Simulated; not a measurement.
# CH₇AlBN: one molecule under many settings, part 2 of 2

Gaussian basis; the settings change from run to run.

### Step 9. LC-wPBE/6-31G

Set apart from the defaults: charge +1, multiplicity 2, coordinates scaled by 1.25.

Contents of in.yaml:

```yaml
crystal:
  periodic: [false, false, false]
  atoms:
    - {symbol: C, position_ang: [-1.030187, 2.167770, 0.366883]}
    - {symbol: N, position_ang: [-0.593607, 0.424094, 0.160095]}
    - {symbol: B, position_ang: [0.968164, -0.229816, -0.220407]}
    - {symbol: Al, position_ang: [1.200746, -2.878647, -0.439693]}
    - {symbol: H, position_ang: [-1.985498, 2.551205, -0.533885]}
    - {symbol: H, position_ang: [0.082846, 2.926969, 0.169998]}
    - {symbol: H, position_ang: [-1.510325, 2.414359, 1.623775]}
    - {symbol: H, position_ang: [-1.574207, -0.353949, 0.323413]}
    - {symbol: H, position_ang: [2.072229, 0.777887, -0.396212]}
    - {symbol: H, position_ang: [-0.429677, -4.010792, -0.155799]}
    - {symbol: H, position_ang: [2.881391, -3.860329, -0.872293]}
basis:
  gaussian: {orbitals: 6-31G}
total_charge: 1
magnetization: {spin_polarized: true, initial_magnetization: 1}
hamiltonian: {xc: {name: LC-wPBE}}
output: {forces: true}
```

Launch:

```console
$ dft run in.yaml --threads 2 --pin off --events-out ev --progress --plain --max-ram 4352MiB
```

The program printed (excerpt; [...] marks lines left out):

```text
Functional definition: LC-wPBE
  name "LC-wPBE"
  cite "Vydrov & Scuseria, J. Chem. Phys. 125, 234109 (2006) doi:10.1063/1.2409292"
  cite "Heyd & Scuseria, J. Chem. Phys. 120, 7274 (2004) doi:10.1063/1.1668634"
  cite "Ernzerhof & Perdew, J. Chem. Phys. 109, 3313 (1998) doi:10.1063/1.476928"
  cite "Perdew, Burke & Ernzerhof, Phys. Rev. Lett. 77, 3865 (1996) doi:10.1103/PhysRevLett.77.3865"
  parent pbe
[...]
747 factors; integrals over basis functions are off by at most 3.0e-4 eV
338 factors; integrals over basis functions are off by at most 3.8e-5 eV
[...]
mean field -9890.27916283 eV, -363.4610553619 hartree, gradient 8.1e-6 eV, S^2 0.758161; 8 other end points of the search recorded, 0 dependent functions left out
[...]
reference -9890.27916283 eV, -363.4610553621 hartree; 19, 18 occupied and 35, 36 virtual orbitals, 747 factors
[...]
Atom 1 at    -0.593607     0.424094     0.160095 Å, force    -2.778106     0.536013     0.640965 eV/Å
Atom 2 at     0.968164    -0.229816    -0.220407 Å, force     1.033681     0.926178    -0.166547 eV/Å
Atom 3 at     1.200746    -2.878647    -0.439693 Å, force    -0.119773    -1.273606    -0.061468 eV/Å
Atom 4 at    -1.985498     2.551205    -0.533885 Å, force     3.375526    -1.847144     3.038431 eV/Å
Atom 5 at     0.082846     2.926969     0.169998 Å, force    -3.810420    -3.104350     0.642127 eV/Å
Atom 6 at    -1.510325     2.414359     1.623775 Å, force     1.743774    -1.377448    -4.369991 eV/Å
Atom 7 at    -1.574207    -0.353949     0.323413 Å, force     3.937829     3.162255    -0.653943 eV/Å
Atom 8 at     2.072229     0.777887    -0.396212 Å, force    -3.155546    -2.353777     0.535688 eV/Å
Atom 9 at    -0.429677    -4.010792    -0.155799 Å, force     2.159997     1.815281    -0.355084 eV/Å
Atom 10 at     2.881391    -3.860329    -0.872293 Å, force    -2.312656     1.679890     0.617245 eV/Å
Dipole moment:    -0.589980     0.956025     0.189907 e Å
```

Wall time 9 s (2 threads of Arm Neoverse V1, shared host).

Largest force 5.093 eV/Å, ⟨S²⟩ 0.758.

### Step 10. wB97M-V/cc-pVTZ-DK

Options: high accuracy.

Contents of in.yaml:

```yaml
crystal:
  periodic: [false, false, false]
  atoms:
    - {symbol: C, position_ang: [-0.824149, 1.734216, 0.293506]}
    - {symbol: N, position_ang: [-0.474886, 0.339275, 0.128076]}
    - {symbol: B, position_ang: [0.774531, -0.183853, -0.176326]}
    - {symbol: Al, position_ang: [0.960597, -2.302918, -0.351754]}
    - {symbol: H, position_ang: [-1.588398, 2.040964, -0.427108]}
    - {symbol: H, position_ang: [0.066277, 2.341575, 0.135999]}
    - {symbol: H, position_ang: [-1.208260, 1.931487, 1.299020]}
    - {symbol: H, position_ang: [-1.259365, -0.283159, 0.258731]}
    - {symbol: H, position_ang: [1.657783, 0.622310, -0.316970]}
    - {symbol: H, position_ang: [-0.343742, -3.208634, -0.124639]}
    - {symbol: H, position_ang: [2.305113, -3.088263, -0.697835]}
basis:
  gaussian: {orbitals: cc-pVTZ-DK}
hamiltonian: {xc: {name: wB97M-V}}
accuracy: high
```

Same command.

The program printed (excerpt; [...] marks lines left out):

```text
Functional definition: wB97M-V
  name "wB97M-V"
  cite "Mardirossian & Head-Gordon, J. Chem. Phys. 144, 214110 (2016) doi:10.1063/1.4952647"
  cite "Becke, J. Chem. Phys. 107, 8554 (1997) doi:10.1063/1.475007"
  cite "Vydrov & Van Voorhis, J. Chem. Phys. 133, 244103 (2010) doi:10.1063/1.3521275"
  # Of w^i u^j: cxij and so on, Table III.
[...]
  gx(w, u) = 1 - cx + cx01*u + cx10*w
  gss(w, u) = css00 + css04*u^4 + css10*w + css20*w^2 + css43*w^4*u^3
  gos(w, u) = cos00 + cos10*w + (cos20 + cos21*u)*w^2 + (cos60 + cos61*u)*w^6
[...]
      + integral(e_c_pw_mod_opposite_spin*gos(b97_w_opposite, b97_u_opposite)) + vv10(b, c)
3992 factors; integrals over basis functions are off by at most 3.7e-9 eV
553 factors; integrals over basis functions are off by at most 2.5e-9 eV
[...]
mean field -9926.44087949 eV, -364.7899739378 hartree, gradient 3.7e-8 eV, S^2 0.000000; 0 other end points of the search recorded, 0 dependent functions left out
reference -9926.44088543 eV, -364.7899741561 hartree; 19, 19 occupied and 203, 203 virtual orbitals, 3992 factors
Total energy: -9926.44088543 eV, -364.7899741561 hartree
Relativity: scalar
```

Wall time 89 s (2 threads of Arm Neoverse V1, shared host); peak memory 1.8 GiB.

### Step 11. The runs in one table

```tsv
level	charge	multiplicity	geometry	functions	energy (eV)	time
wB97X-V/def2-mTZVPP	0	1	shaken	119	-9905.049	10 s
LC-wPBE/6-31++G**	0	1	scaled	122	-9909.130	2.3 s
revPBE/6-31++G**	0	1	relaxed	122	-9912.185	2.5 s
RPBE/STO-3G	0	1	relaxed	31	-9793.521	0.8 s
B2GP-PLYP/def2-SVP	0	1	relaxed	95	-9900.499	5.5 s
r2SCAN0/6-31G*	0	1	shaken	78	-9910.076	3.3 s
revPBE/cc-pVTZ-DK	0	1	relaxed	222	-9926.545	4 s
LC-wPBE/6-31G	1	2	scaled	54	-9890.279	9 s
wB97M-V/cc-pVTZ-DK	0	1	relaxed	222	-9926.441	89 s
```

### Step 12. Outcome

What follows sums up all 2 parts.

```
                                         quantity                     value
                                             runs                         9
                                         quickest        RPBE/STO-3G, 0.8 s
                                          slowest  wB97M-V/cc-pVTZ-DK, 89 s
spread of total energies, same state and geometry                  133.0 eV
                  dipole, same state and geometry            2.25 to 2.96 D
```

**Reading.** wB97M-V/cc-pVTZ-DK took 111 times as long as RPBE/STO-3G. The jobs differ in tasks and options as well as level. The totals spread over 133 eV; they can't be compared across methods or bases. Some of these runs are scalar-relativistic and others not, which shifts the totals of all-electron atoms past neon by eV; core potentials, where a basis has them, take the core out of the total altogether. At the PBE0-D4/def2-TZVP geometry and in the same state, runs without warnings or point charges leave forces up to 2.35 eV/Å (RPBE/STO-3G), against 22.0 eV/Å where the atoms were moved. At that geometry and state the dipole changes by 32 % between the lowest and highest value.
